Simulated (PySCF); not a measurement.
# CH6O3Si: NMR shifts at several levels of theory

Aim: compute the NMR shifts of CH6O3Si (`C[Si](O)(O)O`) at several levels, and see how far they spread and what each costs.

Computed with PySCF 2.14.0, with density-fitted response routines of our own, on a single molecule in the gas phase. Atoms are numbered from 0 throughout.

**Experimental background.**

C. Corminboeuf, T. Heine, J. Weber, Chem. Phys. Lett. 357 (2002) 1 reports, for a solution: 29Si shift of Si1 against TMS -38.43 ppm.

How close the calculation comes is told below.

## 1. Starting geometry

11 atoms, charge 0, multiplicity 1; geometry from: GFN2-xTB.

Bonds of the start (Å): C0–Si1 1.90, Si1–O2 1.63, Si1–O3 1.63, Si1–O4 1.64, C0–H5 1.08, C0–H6 1.08, C0–H7 1.09, O2–H8 0.95, O3–H9 0.95, O4–H10 0.95.

## 2. Optimising the geometry at PBE0-D3(BJ)/def2-SVP

Job settings and geometry (Å):

```
{"job": {"xc": "PBE0", "basis": "def2-SVP", "d3": "d3bj", "grid": 1, "kind": "geom"}, "charge": 0, "multiplicity": 1}
C      1.443720    -0.226420    -0.151390
Si    -0.416100     0.098180     0.012520
O     -1.314010    -0.594820    -1.155560
O     -0.643470     1.705100    -0.104100
O     -0.997330    -0.501720     1.420590
H      1.800560     0.004930    -1.149480
H      2.008870     0.386780     0.542710
H      1.688790    -1.263300     0.057980
H     -1.499550    -1.526560    -1.095010
H     -1.334840     2.030670    -0.673760
H     -0.725810    -0.107500     2.243570
```

Log:

```text
step   0  E = -556.33268645  max force = 0.026945
step   1  E = -556.33520059  max force = 0.005363
step   2  E = -556.33554775  max force = 0.001729
step   3  E = -556.33601327  max force = 0.006156
step   4  E = -556.33626981  max force = 0.005705
step   5  E = -556.33661302  max force = 0.003159
step   6  E = -556.33682452  max force = 0.001716
step   7  E = -556.33692149  max force = 0.002035
step   8  E = -556.33694587  max force = 0.000841
step   9  E = -556.33697254  max force = 0.000868
step  10  E = -556.33699446  max force = 0.001808
step  11  E = -556.33701160  max force = 0.001681
step  12  E = -556.33701709  max force = 0.000692
step  13  E = -556.33701848  max force = 0.000324
optimisation converged
```

Wall time 72 s (1 thread, shared host).

The steps of the relaxation:

```csv
step,energy from step 0 (eV),largest force component (eV/Å)
0,0.0000,1.3856
1,-0.0684,0.2758
2,-0.0779,0.0889
3,-0.0905,0.3166
4,-0.0975,0.2934
5,-0.1068,0.1624
6,-0.1126,0.0882
7,-0.1152,0.1046
8,-0.1159,0.0432
9,-0.1166,0.0446
10,-0.1172,0.0930
11,-0.1177,0.0864
12,-0.1178,0.0356
13,-0.1179,0.0167
```

Distances of close pairs at the start and the end, largest changes first:

| bond | before (Å) | after (Å) | change (Å) |
| --- | --- | --- | --- |
| C0–Si1 | 1.895 | 1.853 | -0.042 |
| Si1–O2 | 1.628 | 1.657 | +0.029 |
| Si1–O4 | 1.637 | 1.666 | +0.028 |
| Si1–O3 | 1.627 | 1.655 | +0.028 |
| C0–H6 | 1.085 | 1.101 | +0.016 |
| C0–H5 | 1.085 | 1.100 | +0.015 |
| C0–H7 | 1.086 | 1.100 | +0.014 |
| O2–H8 | 0.952 | 0.962 | +0.010 |

The end geometry stands in the next job.

```csv
at the end point,value
point group (found at 0.08 Å tolerance),C1
"rotational constants (GHz, main isotopes)","3.937, 3.625, 3.459"
dipole moment (D),1.50
```

## 3. NMR shieldings: PBE0/cc-pVDZ

Job settings and geometry (Å):

```
{"job": {"kind": "nmr", "xc": "PBE0", "basis": "cc-pVDZ", "pop": true}, "charge": 0, "multiplicity": 1}
C      1.455791    -0.228593    -0.181220
Si    -0.364332     0.092942    -0.052739
O     -1.271198    -0.737374    -1.163359
O     -0.555316     1.716222    -0.313258
O     -0.990601    -0.403068     1.408771
H      1.811617     0.001307    -1.196757
H      2.021991     0.403982     0.519864
H      1.689891    -1.281414     0.035866
H     -1.798013    -1.450313    -0.790943
H     -1.454109     1.992437    -0.516917
H     -0.534890    -0.100790     2.198761
```

Level: GIAO PBE0/cc-pVDZ NMR shielding, non-relativistic, gas phase.

Log:

```text
coarse grid: 9688 points
cycle   1  E = -556.3866494328  dE =  6.219e-01  |g| = 1.121e+00  |ddm| = 5.977e+00
cycle   2  E = -556.2003501823  dE =  1.863e-01  |g| = 1.502e+00  |ddm| = 3.339e+00
cycle   3  E = -556.6195702825  dE = -4.192e-01  |g| = 8.518e-02  |ddm| = 1.892e+00
cycle   4  E = -556.6210274040  dE = -1.457e-03  |g| = 3.354e-02  |ddm| = 1.954e-01
cycle   5  E = -556.6213163553  dE = -2.890e-04  |g| = 3.922e-03  |ddm| = 6.243e-02
cycle   6  E = -556.6213194007  dE = -3.045e-06  |g| = 1.307e-03  |ddm| = 8.473e-03
final grid: 88992 points
cycle   7  E = -556.6250233785  dE = -1.748e-05  |g| = 7.145e-03  |ddm| = 3.426e-02
cycle   8  E = -556.6250147960  dE =  8.582e-06  |g| = 9.645e-03  |ddm| = 2.416e-02
cycle   9  E = -556.6250345861  dE = -1.979e-05  |g| = 5.272e-04  |ddm| = 1.360e-02
cycle  10  E = -556.6250346415  dE = -5.537e-08  |g| = 1.147e-04  |ddm| = 9.410e-04
cycle  11  E = -556.6250346443  dE = -2.815e-09  |g| = 4.321e-05  |ddm| = 2.022e-04
cycle  12  E = -556.6250346446  dE = -3.246e-10  |g| = 1.118e-05  |ddm| = 6.202e-05
converged SCF energy = -556.6250346446

GIAO shielding tensors (ppm)
atom      isotropic    diamagn.    paramagn.     s11        s22        s33       span
  0 C      200.538     248.301     -47.764    196.249    200.415    204.949      8.700
  1 Si     445.455     886.008    -440.553    424.715    441.122    470.528     45.813
  2 O      299.665     384.169     -84.504    275.024    292.837    331.132     56.108
  3 O      282.583     383.154    -100.572    251.407    274.138    322.203     70.796
  4 O      282.506     386.192    -103.687    255.596    277.021    314.900     59.304
  5 H       31.151      29.819       1.332     27.066     28.522     37.866     10.800
  6 H       31.422      30.455       0.968     27.468     28.962     37.837     10.370
  7 H       31.607      30.377       1.230     27.650     28.901     38.271     10.621
  8 H       30.396      31.806      -1.410     22.336     25.658     43.194     20.858
  9 H       30.181      30.816      -0.635     22.719     24.590     43.234     20.515
 10 H       30.471      32.799      -2.327     23.180     25.460     42.774     19.594
```

Run time: 12 s. Hardware: 1 thread, shared host.

The references, computed at this level on geometries of the same kind, shield at (ppm): 1H TMS 31.29, 13C TMS 196.8, 29Si TMS 418.6, 17O H2O 343.3. Their shielding less the atom's gives the shift. The references are single molecules in the gas phase, so shifts against H2O, NH3, PH3, H3PO4 or CFCl3 are not on the usual liquid scales and can be off by tens of ppm. Atoms listed in one row are averaged.

```csv
atoms,environment,σ (ppm),δ (ppm),measured
C0,methyl carbon bonded to Si,200.5,-3.8,–
"H8, H9, H10",hydrogen on an oxygen bonded to Si,30.35,0.94,–
"H5, H6, H7",hydrogen on a methyl carbon bonded to Si,31.39,-0.10,–
Si1,"silicon bonded to C, 3 O",445.5,-26.8,-38.4
"O2, O3, O4","oxygen bonded to Si, H",288.3,55.1,–
```

Sources of the measured values: solution, alcohol/water; C. Corminboeuf, T. Heine, J. Weber, Chem. Phys. Lett. 357 (2002) 1, against TMS.

The run also stored atomic charges by several schemes (e):

```
     atoms  Mulliken    IAO  Hirshfeld  ESP fit
        C0     -0.29  -0.76      -0.21    -0.63
       Si1      0.66   1.55       0.50     1.05
O2, O3, O4     -0.36  -0.79      -0.31    -0.71
```

Mayer bond orders: C0–Si1 1.03, Si1–O2 1.20, Si1–O3 1.22, Si1–O4 1.17.

## 4. Shielding tensors: PBE0/cc-pVTZ

The job, as its differences from that of step 3:

```diff
@@ -1,2 +1,2 @@
-{"job": {"kind": "nmr", "xc": "PBE0", "basis": "cc-pVDZ", "pop": true}, "charge": 0, "multiplicity": 1}
+{"job": {"kind": "nmr", "xc": "PBE0", "basis": "cc-pVTZ", "pop": true}, "charge": 0, "multiplicity": 1}
 C      1.455791    -0.228593    -0.181220
```

Level: GIAO PBE0/cc-pVTZ NMR shielding, non-relativistic, gas phase.

Log:

```text
coarse grid: 9688 points
cycle   1  E = -556.5335492023  dE =  5.584e-01  |g| = 1.174e+00  |ddm| = 6.285e+00
cycle   2  E = -556.2946711572  dE =  2.389e-01  |g| = 1.664e+00  |ddm| = 3.227e+00
cycle   3  E = -556.7713675486  dE = -4.767e-01  |g| = 9.154e-02  |ddm| = 1.922e+00
cycle   4  E = -556.7728221607  dE = -1.455e-03  |g| = 4.206e-02  |ddm| = 1.971e-01
cycle   5  E = -556.7732449950  dE = -4.228e-04  |g| = 4.315e-03  |ddm| = 7.169e-02
cycle   6  E = -556.7732479364  dE = -2.941e-06  |g| = 1.564e-03  |ddm| = 6.457e-03
final grid: 88992 points
cycle   7  E = -556.7613051203  dE = -5.927e-05  |g| = 8.754e-03  |ddm| = 9.031e-02
cycle   8  E = -556.7612921570  dE =  1.296e-05  |g| = 1.207e-02  |ddm| = 2.599e-02
cycle   9  E = -556.7613189278  dE = -2.677e-05  |g| = 7.272e-04  |ddm| = 1.490e-02
cycle  10  E = -556.7613190015  dE = -7.375e-08  |g| = 2.891e-04  |ddm| = 1.256e-03
cycle  11  E = -556.7613190196  dE = -1.805e-08  |g| = 6.656e-05  |ddm| = 4.793e-04
cycle  12  E = -556.7613190203  dE = -6.709e-10  |g| = 2.272e-05  |ddm| = 9.062e-05
converged SCF energy = -556.7613190203

GIAO shielding tensors (ppm)
atom      isotropic    diamagn.    paramagn.     s11        s22        s33       span
  0 C      191.940     247.021     -55.082    187.564    191.602    196.653      9.089
  1 Si     379.067     886.817    -507.751    358.065    374.208    404.928     46.863
  2 O      284.258     379.346     -95.088    258.696    267.744    326.335     67.639
  3 O      268.768     378.063    -109.295    233.675    255.311    317.319     83.645
  4 O      267.880     381.356    -113.477    238.813    255.592    309.234     70.421
  5 H       30.951      29.712       1.239     26.858     28.406     37.588     10.730
  6 H       31.187      30.379       0.808     27.248     28.763     37.550     10.302
  7 H       31.353      30.359       0.994     27.362     28.731     37.966     10.604
  8 H       29.858      31.130      -1.272     21.916     25.070     42.587     20.671
  9 H       29.866      30.293      -0.426     22.458     24.409     42.732     20.273
 10 H       29.986      32.038      -2.053     22.684     24.867     42.406     19.722
```

Wall time 36 s (1 thread, shared host).

In short: δ C0 -4.6, Si1 -19.1, O2 61.2, H8 1.39, H5 0.13 ppm (means over like atoms).

## 5. NMR shieldings: PBE0/aug-cc-pVDZ

The job, as its differences from that of step 4:

```diff
@@ -1,2 +1,2 @@
-{"job": {"kind": "nmr", "xc": "PBE0", "basis": "cc-pVTZ", "pop": true}, "charge": 0, "multiplicity": 1}
+{"job": {"kind": "nmr", "xc": "PBE0", "basis": "aug-cc-pVDZ", "pop": true}, "charge": 0, "multiplicity": 1}
 C      1.455791    -0.228593    -0.181220
```

Level: GIAO PBE0/aug-cc-pVDZ NMR shielding, non-relativistic, gas phase.

Log:

```text
coarse grid: 9688 points
cycle   1  E = -556.4355102277  dE =  5.950e-01  |g| = 1.096e+00  |ddm| = 7.072e+00
cycle   2  E = -556.1793525786  dE =  2.562e-01  |g| = 1.594e+00  |ddm| = 3.405e+00
cycle   3  E = -556.6607005242  dE = -4.813e-01  |g| = 9.383e-02  |ddm| = 1.981e+00
cycle   4  E = -556.6623708170  dE = -1.670e-03  |g| = 3.989e-02  |ddm| = 2.344e-01
cycle   5  E = -556.6627803128  dE = -4.095e-04  |g| = 4.212e-03  |ddm| = 7.543e-02
cycle   6  E = -556.6627832045  dE = -2.892e-06  |g| = 1.941e-03  |ddm| = 8.667e-03
final grid: 88992 points
cycle   7  E = -556.6665603159  dE = -1.903e-05  |g| = 7.796e-03  |ddm| = 7.006e-02
cycle   8  E = -556.6665475932  dE =  1.272e-05  |g| = 1.118e-02  |ddm| = 2.779e-02
cycle   9  E = -556.6665731102  dE = -2.552e-05  |g| = 7.374e-04  |ddm| = 1.572e-02
cycle  10  E = -556.6665732245  dE = -1.143e-07  |g| = 1.372e-04  |ddm| = 1.297e-03
cycle  11  E = -556.6665732277  dE = -3.243e-09  |g| = 7.642e-05  |ddm| = 3.036e-04
cycle  12  E = -556.6665732288  dE = -1.094e-09  |g| = 1.294e-05  |ddm| = 1.141e-04
cycle  13  E = -556.6665732289  dE = -3.160e-11  |g| = 2.828e-06  |ddm| = 3.010e-05
converged SCF energy = -556.6665732289

GIAO shielding tensors (ppm)
atom      isotropic    diamagn.    paramagn.     s11        s22        s33       span
  0 C      200.163     187.396      12.767    195.702    200.526    204.262      8.560
  1 Si     426.407     862.139    -435.732    407.715    424.405    447.102     39.387
  2 O      291.309     390.578     -99.269    265.146    279.814    328.968     63.822
  3 O      277.076     387.932    -110.855    246.038    263.121    322.070     76.032
  4 O      274.448     389.627    -115.179    246.881    263.779    312.684     65.803
  5 H       30.933      24.338       6.595     26.821     28.387     37.592     10.771
  6 H       31.164      24.682       6.482     27.188     28.719     37.584     10.397
  7 H       31.293      25.360       5.934     27.255     28.737     37.888     10.633
  8 H       30.323      34.410      -4.087     22.317     25.739     42.912     20.595
  9 H       30.294      34.119      -3.825     22.842     25.060     42.979     20.137
 10 H       30.423      35.348      -4.924     23.150     25.467     42.654     19.503
```

Run time: 24 s. Hardware: 1 thread, shared host.

Key values: δ C0 -5.0, Si1 -9.7, O2 55.0, H8 1.05, H5 0.26 ppm (means over like atoms).

## 6. Shielding tensors: PBE0/IGLO-III

The job, as its differences from that of step 5:

```diff
@@ -1,2 +1,2 @@
-{"job": {"kind": "nmr", "xc": "PBE0", "basis": "aug-cc-pVDZ", "pop": true}, "charge": 0, "multiplicity": 1}
+{"job": {"kind": "nmr", "xc": "PBE0", "basis": "IGLO-III", "pop": true}, "charge": 0, "multiplicity": 1}
 C      1.455791    -0.228593    -0.181220
```

Method: GIAO PBE0/IGLO-III NMR shielding, non-relativistic, gas phase.

Log:

```text
coarse grid: 9688 points
cycle   1  E = -556.5344060882  dE =  5.406e-01  |g| = 1.184e+00  |ddm| = 2.239e+00
cycle   2  E = -556.2614951235  dE =  2.729e-01  |g| = 1.722e+00  |ddm| = 1.283e+00
cycle   3  E = -556.7743615390  dE = -5.129e-01  |g| = 9.906e-02  |ddm| = 8.469e-01
cycle   4  E = -556.7759522126  dE = -1.591e-03  |g| = 4.745e-02  |ddm| = 7.653e-02
cycle   5  E = -556.7764846523  dE = -5.324e-04  |g| = 5.019e-03  |ddm| = 2.721e-02
cycle   6  E = -556.7764880946  dE = -3.442e-06  |g| = 1.917e-03  |ddm| = 2.731e-03
final grid: 88992 points
cycle   7  E = -556.7815406781  dE = -9.371e-05  |g| = 8.177e-03  |ddm| = 3.211e-02
cycle   8  E = -556.7815293303  dE =  1.135e-05  |g| = 1.113e-02  |ddm| = 8.324e-03
cycle   9  E = -556.7815520936  dE = -2.276e-05  |g| = 9.267e-04  |ddm| = 4.963e-03
cycle  10  E = -556.7815521947  dE = -1.011e-07  |g| = 4.255e-04  |ddm| = 5.229e-04
cycle  11  E = -556.7815522333  dE = -3.853e-08  |g| = 8.325e-05  |ddm| = 2.419e-04
cycle  12  E = -556.7815522342  dE = -9.305e-10  |g| = 3.023e-05  |ddm| = 4.036e-05
converged SCF energy = -556.7815522342

GIAO shielding tensors (ppm)
atom      isotropic    diamagn.    paramagn.     s11        s22        s33       span
  0 C      188.624     249.236     -60.612    183.878    188.210    193.783      9.905
  1 Si     374.976     891.755    -516.779    350.067    368.239    406.621     56.555
  2 O      275.820     386.963    -111.143    248.447    256.908    322.105     73.658
  3 O      261.424     385.424    -124.000    224.457    244.908    314.907     90.450
  4 O      259.622     387.708    -128.086    229.430    244.441    304.995     75.565
  5 H       31.031      28.463       2.569     26.993     28.523     37.579     10.586
  6 H       31.262      29.101       2.161     27.368     28.858     37.559     10.191
  7 H       31.375      28.990       2.385     27.376     28.858     37.890     10.513
  8 H       30.029      31.496      -1.468     22.208     25.423     42.455     20.247
  9 H       30.084      30.915      -0.831     22.830     24.814     42.607     19.777
 10 H       30.205      32.548      -2.343     23.040     25.311     42.264     19.223
```

It took 35 s on 1 thread, shared host.

Key values: δ C0 -4.8, Si1 -29.6, O2 61.6, H8 1.27, H5 0.15 ppm (means over like atoms).

## 7. Nuclear shieldings: PBE0/pcSseg-0

The job, as its differences from that of step 6:

```diff
@@ -1,2 +1,2 @@
-{"job": {"kind": "nmr", "xc": "PBE0", "basis": "IGLO-III", "pop": true}, "charge": 0, "multiplicity": 1}
+{"job": {"kind": "nmr", "xc": "PBE0", "basis": "pcSseg-0", "pop": true}, "charge": 0, "multiplicity": 1}
 C      1.455791    -0.228593    -0.181220
```

Method: GIAO PBE0/pcSseg-0 NMR shielding, non-relativistic, gas phase.

Log:

```text
coarse grid: 9688 points
cycle   1  E = -555.4658529567  dE =  5.628e-01  |g| = 1.054e+00  |ddm| = 3.258e+00
cycle   2  E = -555.3556483577  dE =  1.102e-01  |g| = 1.332e+00  |ddm| = 2.569e+00
cycle   3  E = -555.6654702235  dE = -3.098e-01  |g| = 5.958e-02  |ddm| = 1.526e+00
cycle   4  E = -555.6660425601  dE = -5.723e-04  |g| = 3.399e-02  |ddm| = 9.421e-02
cycle   5  E = -555.6663199512  dE = -2.774e-04  |g| = 2.095e-03  |ddm| = 3.195e-02
cycle   6  E = -555.6663202400  dE = -2.888e-07  |g| = 1.924e-03  |ddm| = 4.053e-03
final grid: 88992 points
cycle   7  E = -555.6373599217  dE = -2.611e-05  |g| = 4.014e-03  |ddm| = 1.529e-02
cycle   8  E = -555.6373577031  dE =  2.219e-06  |g| = 5.376e-03  |ddm| = 8.918e-03
cycle   9  E = -555.6373633259  dE = -5.623e-06  |g| = 4.002e-04  |ddm| = 4.938e-03
cycle  10  E = -555.6373633547  dE = -2.878e-08  |g| = 1.456e-04  |ddm| = 5.005e-04
cycle  11  E = -555.6373633594  dE = -4.699e-09  |g| = 3.482e-05  |ddm| = 1.690e-04
cycle  12  E = -555.6373633596  dE = -2.352e-10  |g| = 9.625e-06  |ddm| = 4.447e-05
converged SCF energy = -555.6373633596

GIAO shielding tensors (ppm)
atom      isotropic    diamagn.    paramagn.     s11        s22        s33       span
  0 C      197.374     265.204     -67.831    191.938    196.402    203.781     11.842
  1 Si     360.847     874.142    -513.295    337.718    357.764    387.059     49.341
  2 O      313.636     397.957     -84.320    280.553    326.015    334.342     53.789
  3 O      291.075     398.056    -106.981    260.015    292.241    320.969     60.954
  4 O      297.784     400.376    -102.592    276.513    299.798    317.041     40.528
  5 H       32.258      31.762       0.495     27.763     29.639     39.370     11.606
  6 H       32.666      32.245       0.421     28.297     30.334     39.368     11.071
  7 H       32.990      32.269       0.721     28.658     30.248     40.063     11.405
  8 H       31.657      30.384       1.273     23.716     26.916     44.338     20.621
  9 H       31.504      29.923       1.581     24.240     25.756     44.517     20.277
 10 H       31.896      31.146       0.751     24.602     26.663     44.424     19.823
```

Wall time 5.9 s (1 thread, shared host).

Key values: δ C0 -3.9, Si1 -12.3, O2 37.0, H8 1.15, H5 0.19 ppm (means over like atoms).

## 8. Side by side: NMR shifts

Shifts (ppm), means over like atoms, with basis size and wall time:

| run | C0 | H8 | H5 | Si1 | O2 | functions | time |
| --- | --- | --- | --- | --- | --- | --- | --- |
| PBE0/cc-pVDZ | -3.8 | 0.94 | -0.10 | -26.8 | 55.1 | 104 | 12 s |
| PBE0/cc-pVTZ | -4.6 | 1.39 | 0.13 | -19.1 | 61.2 | 238 | 36 s |
| PBE0/aug-cc-pVDZ | -5.0 | 1.05 | 0.26 | -9.7 | 55.0 | 173 | 24 s |
| PBE0/IGLO-III | -4.8 | 1.27 | 0.15 | -29.6 | 61.6 | 244 | 35 s |
| PBE0/pcSseg-0 | -3.9 | 1.15 | 0.19 | -12.3 | 37.0 | 61 | 5.9 s |
| measured | – | – | – | -38.4 | – | – | – |

Measured: solution, alcohol/water; C. Corminboeuf, T. Heine, J. Weber, Chem. Phys. Lett. 357 (2002) 1.

## 9. Summary of results

| quantity | value |
| --- | --- |
| point group | C1 |
| rotational constants (main isotopes) | 3.94, 3.63, 3.46 GHz |
| 13C shifts against TMS (PBE0/cc-pVDZ) | -3.8 ppm |
| 1H shifts against TMS (PBE0/cc-pVDZ, means over atoms taken as alike) | 0.94, -0.10 ppm |
| 29Si shifts against TMS (PBE0/cc-pVDZ) | -26.8 ppm |
| 17O shifts against H2O (PBE0/cc-pVDZ, means over atoms taken as alike) | 55.1 ppm |
| measured, and computed on the same scale | Si1 δ -38.4, -26.8 ppm |
| range of the shift of O2 | 37.0 to 61.6 ppm |

Single values in the summary come from the first run of each kind that ended normally (PBE0/cc-pVDZ), which need not be the best level. The optimisation took 13 steps and gained 0.118 eV; among the close pairs (by a distance rule), C0–Si1 changed most, from 1.895 to 1.853 Å. No frequency check was run at this level, so the end point may be a saddle. At PBE0/cc-pVDZ: The widest tensor belongs to O2, O3, O4: span 62 ppm, with a paramagnetic part of -96 ppm. The one measured 29Si shift is missed by +11.6 ppm (computed less measured, unscaled). Vibration, temperature and solvent are missing from the calculation, and it holds one conformer, so part of the miss against the measured shifts is not the functional's. In ppm, O2 (with its like atoms) moves most: its shift spreads over 24.5 ppm, from 37.0 (PBE0/pcSseg-0) to 61.6 (PBE0/IGLO-III). For the one measured 29Si shift, PBE0/IGLO-III misses least (8.8 ppm, 35 s) and PBE0/aug-cc-pVDZ most (28.7 ppm, 24 s); the quickest, PBE0/pcSseg-0, misses by 26.1 ppm in 5.9 s. One molecule ranks no method: errors cancel, and vibration and temperature are missing from all runs.
